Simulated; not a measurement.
# TaMnB4: from a guess to a relaxed structure, part 2 of 3

The task: take a trial cell of TaMnB4 to zero force and stress.

DFT PBE, scalar-relativistic, plane waves, PAW. Earlier steps stand in the parts before.

## 4. Full relaxation

The end of the coarse run is made exact in the group found at a tolerance of 0.06 Å and reduced to its primitive cell.

Input file input.yaml:

```yaml
crystal:
  lattice:
    - [0.0, 3.6412385841, 3.6412385841]
    - [3.6412385841, 0.0, 3.6412385841]
    - [3.6412385841, 3.6412385841, 0.0]
  atoms:
    - { symbol: Ta, position: [0.5, 0.5, 0.5] }
    - { symbol: Mn, position: [0.0, 0.0, 0.0], spin: 4.74 }
    - { symbol: B, position: [0.6668186846, 0.6668186846, 0.9995439461] }
    - { symbol: B, position: [0.6668186846, 0.9995439461, 0.6668186846] }
    - { symbol: B, position: [0.9995439461, 0.6668186846, 0.6668186846] }
    - { symbol: B, position: [0.6668186846, 0.6668186846, 0.6668186846] }
basis:
  ecutwfc: 420
kpoints:
  mp_grid: { grid: [10, 10, 10] }
hamiltonian:
  xc: pbe
scf:
  occupations: { method: gaussian, width: 0.1 }
output:
  forces: true
  stress: true
  eigenvalues: true
  populations: true
magnetization:
  spin_polarized: true
relax:
  adjacent_minimum: "off"
  f_tol: 0.01
  max_steps: 80
  cell: { stress_tol: 0.05 }
```

Command:

```sh
$ dft run input.yaml --threads 1 --pin off --max-ram 2560MiB --backend cpu --events-out ev --progress --plain --runs-dir out
```

What it wrote:

```text
Warning: RAYON_NUM_THREADS=1 ignored (pool sized by the plan → 1); use --threads N
[... 10 set-up lines as earlier in the session ...]
Crystal: 6 atoms, lattice volume = 96.556 Å³
Basis set: ecut = 420 eV, 1917 PW (Γ), exchange–correlation on 72×72×72 points (8 copies of the dense FFT grid, shifted against one another)
Bands: 29, of which v1, the nominal top of the filled ones, is band 20 counted from 1 (19 counted from 0)
[... 1 set-up line as earlier in the session ...]
Space group: F-43m (ITA 216), of the structure as read, at distance tolerance 4.6e-5 Å
Magnetic group: BNS 216.74 (UNI 1576), of the structure as read, at distance tolerance 4.6e-5 Å
k-points: 47 of 1000 (time reversal used)
[... 8 set-up lines as earlier in the session ...]
Starting moments: Σ|m| = 4.74 μB on 1 of 6 sites
[... 2 set-up lines as earlier in the session ...]
SCF iter   1: F=—  HF=-14454.023859 eV  |F-HF|=—  |Δ(HF+E_count)|=         —  Δρ=5.21e-2 (↑4.93e-2 ↓5.21e-2)  dr2=2.31e1  dr2_m=2.05e-2  M=4.171 μB ∫|m|=4.907 μB  β_m=0.30  ethr=3.10e-3  ⟨swp⟩=5.9  Hψ=11893  notcnv=0
Mixer restart at iter 1: flushing history
preconditioner: auto → Kerker (q_TF=auto, 2.356 Å⁻¹)  [metal: Δε(μ)=0.008 eV  Ē_g=7.372 eV  σ=0.100 eV  W_gap=0.04  n_scr=14 (ndim 8)  ℏωp=18.5 eV  f_vac=0.017  D(μ)=5.68/eV (n_scr^D=58)]
spin=Collinear: Kerker preconditioning applied to the charge; magnetization (m = ρ↑ − ρ↓) channel mixes plain (no charge-response kernel on spin).
SCF iter   2: F=—  HF=-14450.772889 eV  |F-HF|=—  |Δ(HF+E_count)|=    3.25e0  Δρ=3.40e-2 (↑3.31e-2 ↓3.40e-2)  dr2=9.55e0  dr2_m=3.06e-2  M=4.276 μB ∫|m|=4.983 μB  β_m=0.54  ethr=3.10e-3  ⟨swp⟩=3.0  Hψ=5530  notcnv=0  defer=194
SCF iter   3: F=—  HF=-14448.448501 eV  |F-HF|=—  |Δ(HF+E_count)|=    2.32e0  Δρ=1.06e-2 (↑1.06e-2 ↓9.85e-3)  dr2=7.49e-1  dr2_m=2.76e-2  M=4.115 μB ∫|m|=5.015 μB  β_m=0.57  ethr=3.10e-3  ⟨swp⟩=3.5  Hψ=6233  notcnv=0  defer=188
SCF iter   4: F=—  HF=-14448.324584 eV  |F-HF|=—  |Δ(HF+E_count)|=   1.24e-1  Δρ=8.29e-3 (↑3.57e-3 ↓8.29e-3)  dr2=1.58e-1  dr2_m=1.11e-2  M=4.063 μB ∫|m|=4.957 μB  β_m=0.67  ethr=1.87e-3  ⟨swp⟩=2.0  Hψ=4076  notcnv=0  defer=221
SCF iter   5: F=—  HF=-14448.376438 eV  |F-HF|=—  |Δ(HF+E_count)|=         —  Δρ=4.36e-3 (↑4.36e-3 ↓4.31e-3)  dr2=4.17e-2  dr2_m=1.23e-2  M=4.024 μB ∫|m|=4.876 μB  β_m=0.67  ethr=3.95e-4  ⟨swp⟩=2.5  Hψ=5001  notcnv=0  defer=221
Mixer restart at iter 5: flushing history
SCF iter   6: F=—  HF=-14448.375272 eV  |F-HF|=—  |Δ(HF+E_count)|=   1.17e-3  Δρ=2.49e-3 (↑1.59e-3 ↓2.49e-3)  dr2=2.67e-2  dr2_m=1.75e-3  M=4.025 μB ∫|m|=4.864 μB  β_m=0.84  ethr=1.04e-4  ⟨swp⟩=1.5  Hψ=3446  notcnv=0  defer=221
SCF iter   7: F=—  HF=-14448.377892 eV  |F-HF|=—  |Δ(HF+E_count)|=   2.62e-3  Δρ=2.51e-3 (↑2.51e-3 ↓1.62e-3)  dr2=1.60e-2  dr2_m=2.33e-4  M=4.026 μB ∫|m|=4.870 μB  β_m=0.71  ethr=6.68e-5  ⟨swp⟩=2.4  Hψ=4364  notcnv=0  defer=221
SCF iter   8: F=—  HF=-14448.377349 eV  |F-HF|=—  |Δ(HF+E_count)|=   5.43e-4  Δρ=7.65e-4 (↑6.46e-4 ↓7.65e-4)  dr2=3.44e-3  dr2_m=2.03e-4  M=4.027 μB ∫|m|=4.868 μB  β_m=0.86  ethr=4.01e-5  ⟨swp⟩=2.1  Hψ=4783  notcnv=0  defer=221
SCF iter   9: F=—  HF=-14448.379332 eV  |F-HF|=—  |Δ(HF+E_count)|=   1.98e-3  Δρ=5.13e-4 (↑2.63e-4 ↓5.13e-4)  dr2=5.55e-4  dr2_m=2.12e-5  M=4.026 μB ∫|m|=4.874 μB  β_m=0.93  ethr=8.59e-6  ⟨swp⟩=2.0  Hψ=3786  notcnv=0  defer=221
SCF iter  10: F=—  HF=-14448.379787 eV  |F-HF|=—  |Δ(HF+E_count)|=   4.55e-4  Δρ=1.14e-4 (↑1.14e-4 ↓7.39e-5)  dr2=3.29e-5  dr2_m=6.56e-7  M=4.026 μB ∫|m|=4.871 μB  β_m=0.96  ethr=1.39e-6  ⟨swp⟩=2.0  Hψ=3644  notcnv=0  defer=221
SCF iter  11: F=—  HF=-14448.379836 eV  |F-HF|=—  |Δ(HF+E_count)|=   4.88e-5  Δρ=3.39e-5 (↑2.13e-5 ↓3.39e-5)  dr2=3.76e-6  dr2_m=1.25e-7  M=4.026 μB ∫|m|=4.871 μB  β_m=0.96  ethr=8.22e-8  ⟨swp⟩=2.0  Hψ=3799  notcnv=0  defer=221
SCF iter  12: F=—  HF=-14448.379844 eV  |F-HF|=—  |Δ(HF+E_count)|=   7.93e-6  Δρ=1.40e-5 (↑1.40e-5 ↓1.09e-5)  dr2=5.48e-7  dr2_m=4.44e-9  M=4.026 μB ∫|m|=4.871 μB  β_m=0.98  ethr=9.39e-9  ⟨swp⟩=2.0  Hψ=3775  notcnv=0  defer=221
SCF iter  13: F=—  HF=-14448.379845 eV  |F-HF|=—  |Δ(HF+E_count)|=   1.21e-6  Δρ=2.71e-6 (↑1.44e-6 ↓2.71e-6)  dr2=1.82e-8  dr2_m=5.92e-10  M=4.026 μB ∫|m|=4.871 μB  β_m=0.98  ethr=1.37e-9  ⟨swp⟩=2.0  Hψ=3811  notcnv=0  defer=221
SCF iter  14: F=-14448.379845 eV  HF=-14448.379845 eV  |F-HF|=6.50e-9  |Δ(HF+E_count)|=   5.30e-8  Δρ=1.73e-6 (↑1.25e-6 ↓1.73e-6)  dr2=9.63e-9  dr2_m=7.92e-11  M=4.026 μB ∫|m|=4.871 μB  ethr=4.54e-11  ⟨swp⟩=9.1  Hψ=12287  notcnv=0
SCF 1 converged in 14 iterations: F = -14448.379845 eV  dr2 = 9.63e-9
relax step   1: F+E_penalty+E_count = -14448.37984482 eV  Δ(F+E_penalty+E_count) = +0.000e0 eV  max|allowed force component| = 1.239e-2 eV/Å  Δτ_max = 0.0000 Å  P = -0.159 GPa  Ω = 96.556 Å³  (14 SCF iters, dr2 threshold 1.00e-7 eV, accepted)
Crystal: 6 atoms, lattice volume = 96.434 Å³
Basis set: ecut = 420 eV, 1893 PW (Γ), exchange–correlation on 72×72×72 points (8 copies of the dense FFT grid, shifted against one another)
Initial density: handed on by an earlier stage of this run
Starting moments: Σ|m| = 4.74 μB on 1 of 6 sites; this step starts from the density that it was given
Initial wavefunctions: those handed on with the density
iter 1 solved again at ethr=1.37e-7 eV; its pass at ethr=3.10e-3 eV (dr2=5.46e-5 eV) is discarded
SCF iter   1: F=—  HF=-14448.380025 eV  |F-HF|=—  |Δ(HF+E_count)|=         —  Δρ=8.94e-5 (↑8.94e-5 ↓7.79e-5)  dr2=5.48e-5  dr2_m=1.03e-6  M=4.025 μB ∫|m|=4.870 μB  β_m=0.65  ethr=1.37e-7  ⟨swp⟩=2.6  Hψ=13084  notcnv=0
preconditioner: auto → Kerker (q_TF=auto, 2.079 Å⁻¹)  [metal: Δε(μ)=0.007 eV  Ē_g=6.494 eV  σ=0.100 eV  W_gap=0.04  n_scr=14 (ndim 8)  ℏωp=18.5 eV  f_vac=0.055  D(μ)=2.80/eV (n_scr^D=14)]
spin=Collinear: Kerker preconditioning applied to the charge; magnetization (m = ρ↑ − ρ↓) channel mixes plain (no charge-response kernel on spin).
SCF iter   2: F=—  HF=-14448.380012 eV  |F-HF|=—  |Δ(HF+E_count)|=   1.27e-5  Δρ=2.98e-5 (↑2.89e-5 ↓2.98e-5)  dr2=7.66e-6  dr2_m=1.15e-7  M=4.025 μB ∫|m|=4.870 μB  β_m=0.60  ethr=1.37e-7  ⟨swp⟩=2.3  Hψ=3465  notcnv=0
SCF iter   3: F=—  HF=-14448.380010 eV  |F-HF|=—  |Δ(HF+E_count)|=   2.03e-6  Δρ=1.37e-5 (↑1.37e-5 ↓1.09e-5)  dr2=8.36e-7  dr2_m=6.34e-8  M=4.025 μB ∫|m|=4.870 μB  β_m=0.64  ethr=1.91e-8  ⟨swp⟩=2.2  Hψ=3739  notcnv=0
SCF iter   4: F=—  HF=-14448.380010 eV  |F-HF|=—  |Δ(HF+E_count)|=   7.58e-8  Δρ=8.69e-6 (↑5.19e-6 ↓8.69e-6)  dr2=3.27e-7  dr2_m=6.92e-9  M=4.025 μB ∫|m|=4.870 μB  β_m=0.82  ethr=2.09e-9  ⟨swp⟩=2.3  Hψ=3634  notcnv=0
SCF iter   5: F=—  HF=-14448.380011 eV  |F-HF|=—  |Δ(HF+E_count)|=   3.49e-7  Δρ=6.61e-6 (↑6.61e-6 ↓5.43e-6)  dr2=1.18e-7  dr2_m=2.07e-8  M=4.025 μB ∫|m|=4.870 μB  β_m=0.91  ethr=8.17e-10  ⟨swp⟩=2.1  Hψ=4344  notcnv=0
SCF iter   6: F=—  HF=-14448.380011 eV  |F-HF|=—  |Δ(HF+E_count)|=   7.80e-8  Δρ=1.86e-6 (↑1.72e-6 ↓1.86e-6)  dr2=3.85e-8  dr2_m=9.13e-11  M=4.025 μB ∫|m|=4.869 μB  β_m=0.94  ethr=2.96e-10  ⟨swp⟩=2.0  Hψ=3766  notcnv=0
SCF iter   7: F=—  HF=-14448.380011 eV  |F-HF|=—  |Δ(HF+E_count)|=   1.22e-9  Δρ=2.16e-6 (↑1.32e-6 ↓2.16e-6)  dr2=1.16e-8  dr2_m=2.07e-10  M=4.025 μB ∫|m|=4.869 μB  β_m=0.97  ethr=9.63e-11  ⟨swp⟩=2.0  Hψ=3788  notcnv=0
SCF iter   8: F=-14448.380011 eV  HF=-14448.380011 eV  |F-HF|=2.52e-8  |Δ(HF+E_count)|=   2.09e-8  Δρ=3.43e-6 (↑1.03e-6 ↓3.43e-6)  dr2=3.01e-8  dr2_m=1.33e-9  M=4.025 μB ∫|m|=4.869 μB  ethr=2.91e-11  ⟨swp⟩=1.8  Hψ=8409  notcnv=0
SCF 2 converged in 8 iterations: F = -14448.380011 eV  dr2 = 3.01e-8
relax step   2: F+E_penalty+E_count = -14448.38001080 eV  Δ(F+E_penalty+E_count) = -1.660e-4 eV  max|allowed force component| = 1.296e-2 eV/Å  Δτ_max = 0.0001 Å  P = -0.038 GPa  Ω = 96.434 Å³  energy of the carried Pulay correction = +9.788e-5 eV  (8 SCF iters, dr2 threshold 6.28e-8 eV, accepted)
Crystal: 6 atoms, lattice volume = 96.402 Å³
iter 1 solved again at ethr=1.91e-7 eV; its pass at ethr=3.10e-3 eV (dr2=7.64e-5 eV) is discarded
SCF iter   1: F=—  HF=-14448.380071 eV  |F-HF|=—  |Δ(HF+E_count)|=         —  Δρ=8.39e-5 (↑8.10e-5 ↓8.39e-5)  dr2=7.67e-5  dr2_m=2.67e-8  M=4.025 μB ∫|m|=4.869 μB  β_m=0.65  ethr=1.91e-7  ⟨swp⟩=1.0  Hψ=11107  notcnv=0
preconditioner: auto → Kerker (q_TF=auto, 2.079 Å⁻¹)  [metal: Δε(μ)=0.008 eV  Ē_g=6.495 eV  σ=0.100 eV  W_gap=0.04  n_scr=14 (ndim 8)  ℏωp=18.5 eV  f_vac=0.055  D(μ)=2.80/eV (n_scr^D=14)]
spin=Collinear: Kerker preconditioning applied to the charge; magnetization (m = ρ↑ − ρ↓) channel mixes plain (no charge-response kernel on spin).
SCF iter   2: F=—  HF=-14448.380057 eV  |F-HF|=—  |Δ(HF+E_count)|=   1.42e-5  Δρ=2.51e-5 (↑2.37e-5 ↓2.51e-5)  dr2=4.00e-6  dr2_m=1.26e-8  M=4.025 μB ∫|m|=4.869 μB  β_m=0.46  ethr=1.91e-7  ⟨swp⟩=2.0  Hψ=3554  notcnv=0
SCF iter   3: F=—  HF=-14448.380056 eV  |F-HF|=—  |Δ(HF+E_count)|=   8.49e-7  Δρ=1.15e-5 (↑1.09e-5 ↓1.15e-5)  dr2=8.21e-7  dr2_m=1.28e-8  M=4.025 μB ∫|m|=4.869 μB  β_m=0.63  ethr=9.99e-9  ⟨swp⟩=2.2  Hψ=3533  notcnv=0
SCF iter   4: F=—  HF=-14448.380056 eV  |F-HF|=—  |Δ(HF+E_count)|=   1.93e-7  Δρ=4.87e-6 (↑2.85e-6 ↓4.87e-6)  dr2=7.92e-8  dr2_m=4.02e-9  M=4.025 μB ∫|m|=4.869 μB  β_m=0.82  ethr=2.05e-9  ⟨swp⟩=2.1  Hψ=3812  notcnv=0
SCF iter   5: F=—  HF=-14448.380056 eV  |F-HF|=—  |Δ(HF+E_count)|=   5.60e-8  Δρ=4.42e-6 (↑4.42e-6 ↓2.13e-6)  dr2=1.83e-8  dr2_m=6.86e-9  M=4.025 μB ∫|m|=4.869 μB  β_m=0.81  ethr=1.98e-10  ⟨swp⟩=2.0  Hψ=4440  notcnv=0
SCF iter   6: F=—  HF=-14448.380056 eV  |F-HF|=—  |Δ(HF+E_count)|=  3.75e-10  Δρ=7.89e-7 (↑7.89e-7 ↓7.26e-7)  dr2=5.54e-9  dr2_m=2.66e-11  M=4.025 μB ∫|m|=4.869 μB  β_m=0.86  ethr=4.57e-11  ⟨swp⟩=2.0  Hψ=4095  notcnv=0
SCF iter   7: F=—  HF=-14448.380056 eV  |F-HF|=—  |Δ(HF+E_count)|=  2.38e-10  Δρ=8.25e-7 (↑4.43e-7 ↓8.25e-7)  dr2=1.48e-9  dr2_m=4.23e-11  M=4.025 μB ∫|m|=4.869 μB  β_m=0.93  ethr=1.38e-11  ⟨swp⟩=2.1  Hψ=3851  notcnv=0
SCF iter   8: F=-14448.380056 eV  HF=-14448.380056 eV  |F-HF|=2.74e-9  |Δ(HF+E_count)|=   3.53e-9  Δρ=1.17e-6 (↑3.38e-7 ↓1.17e-6)  dr2=3.57e-9  dr2_m=1.62e-10  M=4.025 μB ∫|m|=4.869 μB  ethr=3.71e-12  ⟨swp⟩=2.0  Hψ=8562  notcnv=0
SCF 3 converged in 8 iterations: F = -14448.380056 eV  dr2 = 3.57e-9
relax step   3: F+E_penalty+E_count = -14448.38005630 eV  Δ(F+E_penalty+E_count) = -4.550e-5 eV  max|allowed force component| = 8.205e-4 eV/Å  Δτ_max = 0.0004 Å  P = +0.001 GPa  Ω = 96.402 Å³  energy of the carried Pulay correction = +1.238e-4 eV  (8 SCF iters, dr2 threshold 1.05e-8 eV, accepted)
Initial wavefunctions: pseudopotential atomic-orbital guess (no wavefunctions were taken with the density)
iter 1 solved again at ethr=2.42e-8 eV; its pass at ethr=3.10e-3 eV (dr2=9.68e-6 eV) is discarded
SCF iter   1: F=—  HF=-14448.379905 eV  |F-HF|=—  |Δ(HF+E_count)|=         —  Δρ=2.52e-6 (↑2.02e-6 ↓2.52e-6)  dr2=2.78e-9  dr2_m=4.57e-10  M=4.025 μB ∫|m|=4.869 μB  β_m=0.65  ethr=2.42e-8  ⟨swp⟩=4.0  Hψ=20890  notcnv=0
spin=Collinear: Kerker preconditioning applied to the charge; magnetization (m = ρ↑ − ρ↓) channel mixes plain (no charge-response kernel on spin).
SCF iter   2: F=—  HF=-14448.379902 eV  |F-HF|=—  |Δ(HF+E_count)|=   2.58e-6  Δρ=1.01e-6 (↑9.45e-7 ↓1.01e-6)  dr2=1.27e-9  dr2_m=8.54e-11  M=4.025 μB ∫|m|=4.869 μB  β_m=0.64  ethr=6.95e-12  ⟨swp⟩=3.0  Hψ=5151  notcnv=0
SCF iter   3: F=—  HF=-14448.379902 eV  |F-HF|=—  |Δ(HF+E_count)|=   1.60e-9  Δρ=3.03e-7 (↑3.03e-7 ↓2.97e-7)  dr2=1.38e-10  dr2_m=1.31e-11  M=4.025 μB ∫|m|=4.869 μB  β_m=0.65  ethr=3.18e-12  ⟨swp⟩=2.2  Hψ=3825  notcnv=0
SCF iter   4: F=—  HF=-14448.379902 eV  |F-HF|=—  |Δ(HF+E_count)|=  1.46e-10  Δρ=7.59e-8 (↑7.59e-8 ↓5.92e-8)  dr2=3.27e-11  dr2_m=3.39e-13  M=4.025 μB ∫|m|=4.869 μB  β_m=0.82  ethr=1.00e-12  ⟨swp⟩=2.3  Hψ=3894  notcnv=0
SCF iter   5: F=—  HF=-14448.379902 eV  |F-HF|=—  |Δ(HF+E_count)|=  5.64e-11  Δρ=6.50e-8 (↑4.55e-8 ↓6.50e-8)  dr2=2.21e-11  dr2_m=1.55e-13  M=4.025 μB ∫|m|=4.869 μB  β_m=0.91  ethr=1.00e-12  ⟨swp⟩=1.1  Hψ=2733  notcnv=0
SCF iter   6: F=-14448.379902 eV  HF=-14448.379902 eV  |F-HF|=1.09e-11  |Δ(HF+E_count)|=  2.55e-11  Δρ=6.27e-8 (↑4.35e-8 ↓6.27e-8)  dr2=1.20e-11  dr2_m=1.65e-12  M=4.025 μB ∫|m|=4.869 μB  ethr=1.00e-12  ⟨swp⟩=3.4  Hψ=8627  notcnv=0
SCF 4 converged in 6 iterations: F = -14448.379902 eV  dr2 = 1.20e-11
relax step   4: F+E_penalty+E_count = -14448.37990237 eV  Δ(F+E_penalty+E_count) = +1.539e-4 eV  max|allowed force component| = 8.563e-4 eV/Å  Δτ_max = 0.0000 Å  P = -0.000 GPa  Ω = 96.402 Å³  stress off target by 1.16e-4 GPa  SCF on the basis re-selected at this cell (its energy is not comparable with the rows above)  (6 SCF iters)
basis re-selected at this cell: Δ(F+E_penalty+E_count) = +1.539e-4 eV, ΔP = -0.001 GPa vs the last step (what re-selecting the basis moved, of the pressure what is left beyond the Pulay correction that the steps carried, after the strain that the cell walked since its last selection, with what the two solves' SCF thresholds leave and, on support functions, any second-order correction that the steps lacked; it is no measure of the basis error at this ecutwfc). This SCF's stress stands 1.16e-4 GPa from its target on what of the cell is left free (relax.cell.stress_tol is 5.00e-2 GPa) and its largest allowed force component is 8.56e-4 eV/Å (relax.f_tol is 1.00e-2 eV/Å): within both
SCF converged after 6 iterations
Magnetization: 4.0250 μB (22.0125 up, 17.9875 down)
Absolute magnetization: 4.8689 μB (∫|ρ↑−ρ↓|, with the PAW one-centre terms)
Spin contamination: 0.5070 ħ² per cell (⟨S²⟩ above its minimum at these occupations)
Per-site moments (μB) at R_I (Å): [(-0.009271134603864278, 0.8676439651591169), (4.296386501321602, 1.2257379491143785), (-0.03141808413370332, 0.7061831490136622), (-0.031418084133703165, 0.7061831490136622), (-0.031418084133703325, 0.7061831490136622), (-0.03141808413370339, 0.7061831490136622)]
Free energy (F): -14448.379902 eV
Harris-Foulkes:  -14448.379902 eV  (|F-HF|=1.09e-11)
Internal energy: -14448.365909 eV  (E = F + TS)
E sigma→0 (E₀):  -14448.372905 eV
Entropy (-TS):   -0.013994 eV (-2.332 meV/atom)
Fermi energy:    6.995035 eV
--- Per-component energies (eV) ---
  E_band       = -594.889772
  E_kinetic    = 850.137421
  E_local      = -3937.506414  (includes V_loc(G=0)·N_el)
  E_nonlocal   = 320.624791
  E_hartree    = 1548.784145
  E_xc         = -451.184308
  E_vxc        = -489.052478  (∫ρ·V_xc dr)
  E_paw        = -10020.367096  (= ΣΔE_a)
  E_vpaw       = -436.661352  (= ΣTr[D̂ρ^β])
  E_aug_tail   = 0.000140  (compensation charges beyond the density's cutoff)
  E_ewald      = -2758.854586
  E_smearing   = -0.013994  (= −TS)
  E_closure    = -0.000000  (closes the sum)
  Σ components = -14448.379902   (vs F -14448.379902, Δ=0.00e0)
--- Forces (eV/Å), atoms counted from 1 ---
  atom   1  Ta    -0.00000000     0.00000000    -0.00000000
  atom   2  Mn     0.00000000     0.00000000     0.00000000
  atom   3  B      0.00085634     0.00085634    -0.00085634
  atom   4  B      0.00085634    -0.00085634     0.00085634
  atom   5  B     -0.00085634     0.00085634     0.00085634
  atom   6  B     -0.00085634    -0.00085634    -0.00085634
  max |Σ_I F_I| component: 7.98e-16 eV/Å
--- Stress (GPa, compression-positive) ---
       -0.000116       0.000000       0.000000
        0.000000      -0.000116      -0.000000
        0.000000      -0.000000      -0.000116
  P = ⅓ Tr σ = -0.0001 GPa (-0.001 kbar)
--- Band table (eV; the first three rows and the last of 94) ---
  k-point 0 ↑: bands = ["-74.7775", "-59.8440", "-43.5219", "-43.5219", "-43.5219", "-26.4756", "-26.4756", "-26.4756", "-5.7743", "1.6348", "1.7360", "1.7360", "1.7360", "3.7983", "3.7983", "4.6016", "4.6016", "4.6016", "6.0993", "6.0993", "6.0993", "6.4588", "6.4588", "9.3212", "10.3378", "10.3378", "10.3378", "12.1375", "12.1375"]
  k-point 1 ↑: bands = ["-74.7775", "-59.8440", "-43.5219", "-43.5219", "-43.5219", "-26.4758", "-26.4756", "-26.4756", "-5.7600", "1.3120", "1.7481", "1.7481", "2.1131", "3.8191", "3.8191", "4.5590", "4.5855", "4.5855", "5.9215", "5.9215", "5.9579", "6.6610", "6.6610", "9.1142", "10.2018", "10.2018", "10.7033", "12.0385", "12.0385"]
  k-point 2 ↑: bands = ["-74.7775", "-59.8440", "-43.5219", "-43.5219", "-43.5219", "-26.4763", "-26.4757", "-26.4757", "-5.7224", "1.0279", "1.7798", "1.7798", "2.5347", "3.8761", "3.8761", "4.4341", "4.5299", "4.5299", "5.6416", "5.7359", "5.7359", "6.9057", "6.9057", "8.9200", "9.8691", "9.8691", "11.0735", "11.9303", "11.9303"]
  k-point 46 ↓: bands = ["-70.1947", "-59.8537", "-39.0226", "-39.0225", "-39.0225", "-26.4880", "-26.4875", "-26.4872", "-5.6717", "0.7806", "1.3254", "1.8668", "4.1426", "4.6621", "5.0583", "5.2824", "6.3405", "7.0251", "7.1737", "7.6760", "8.4330", "8.4841", "8.8929", "8.9037", "9.1222", "10.2382", "10.5196", "11.7623", "12.3148"]
--- Relaxed structure (3 steps of the walk, 3 accepted, 1 SCFs on fresh bases) ---
  F+E_penalty+E_count = -14448.37990237 eV   max|allowed force component| = 8.563e-4 eV/Å   (the final SCF, on the basis selected at the relaxed cell)
  cell:  # Å, volume = 96.4023 Å³
    - [-9.721014456508618e-34, 3.6393111445284165, 3.6393111445284165]
    - [3.6393111445284165, -3.061203979138054e-33, 3.6393111445284165]
    - [3.6393111445284165, 3.6393111445284165, -2.3693479952964496e-33]
  atoms:
    - { symbol: Ta, position: [0.5, 0.5, 0.5] }
    - { symbol: Mn, position: [4.1631657527275595e-17, 4.162948638669846e-17, 4.163413883079237e-17] }
    - { symbol: B, position: [0.6668429219579125, 0.6668429219579125, 0.9994712341262627] }
    - { symbol: B, position: [0.6668429219579125, 0.9994712341262627, 0.6668429219579124] }
    - { symbol: B, position: [0.9994712341262627, 0.6668429219579125, 0.6668429219579124] }
    - { symbol: B, position: [0.6668429219579125, 0.6668429219579125, 0.6668429219579125] }
--- Löwdin populations: 6 sites ---
  site symbol       q [e]    m [muB]
     0     Ta     12.1407    -0.0278
     1     Mn     13.7475     4.4379
     2      B      3.4847    -0.0985
     3      B      3.4847    -0.0985
     4      B      3.4847    -0.0985
     5      B      3.4847    -0.0985
  spilling = 0.004330 (of n_electrons = 40.000000)
```

It took 91 s on 1 thread of Intel Xeon 6975P-C (Granite Rapids), shared host; peak memory 0.57 GiB.

Step by step:

| step | E - E(step 1) (eV/cell) | largest force component (eV/Å) | pressure (GPa) | volume (Å³) |
| --- | --- | --- | --- | --- |
| 1 | 0.0000 | 0.0124 | -0.16 | 96.56 |
| 2 | -0.0002 | 0.0130 | -0.04 | 96.43 |
| 3 | -0.0002 | 0.0008 | 0.00 | 96.40 |
| 4 | -0.0001 | 0.0009 | 0.00 | 96.40 |

Step 1 is the start. Step 4 repeats the geometry before it on a plane-wave basis chosen anew for that cell, so its energy need not be comparable with the rows above.

Lengths and angles in the start's conventional setting:

|  | before | after | change |
| --- | --- | --- | --- |
| a (Å) | 7.282 | 7.279 | -0.1 % |
| b (Å) | 7.282 | 7.279 | -0.1 % |
| c (Å) | 7.282 | 7.279 | -0.1 % |
| volume (Å³/atom) | 16.09 | 16.07 | -0.2 % |
| shortest distance (Å) | 1.713 | 1.712 | -0.1 % |
| space group (0.01 Å) | F-43m | F-43m | same |

The run keeps the 24 symmetry operations of the start, so it could not have lowered the symmetry.

Per atom:

```
atom  moment in the atom's sphere (μB)  Löwdin electrons
 Ta1                             -0.01             12.14
 Mn2                              4.30             13.75
  B3                             -0.03              3.48
  B4                             -0.03              3.48
  B5                             -0.03              3.48
  B6                             -0.03              3.48
```

The Löwdin counts miss 0.17 of the 40 electrons, which the atomic orbitals do not span, so they are no charges.

(Continued in part 3 of 3.)
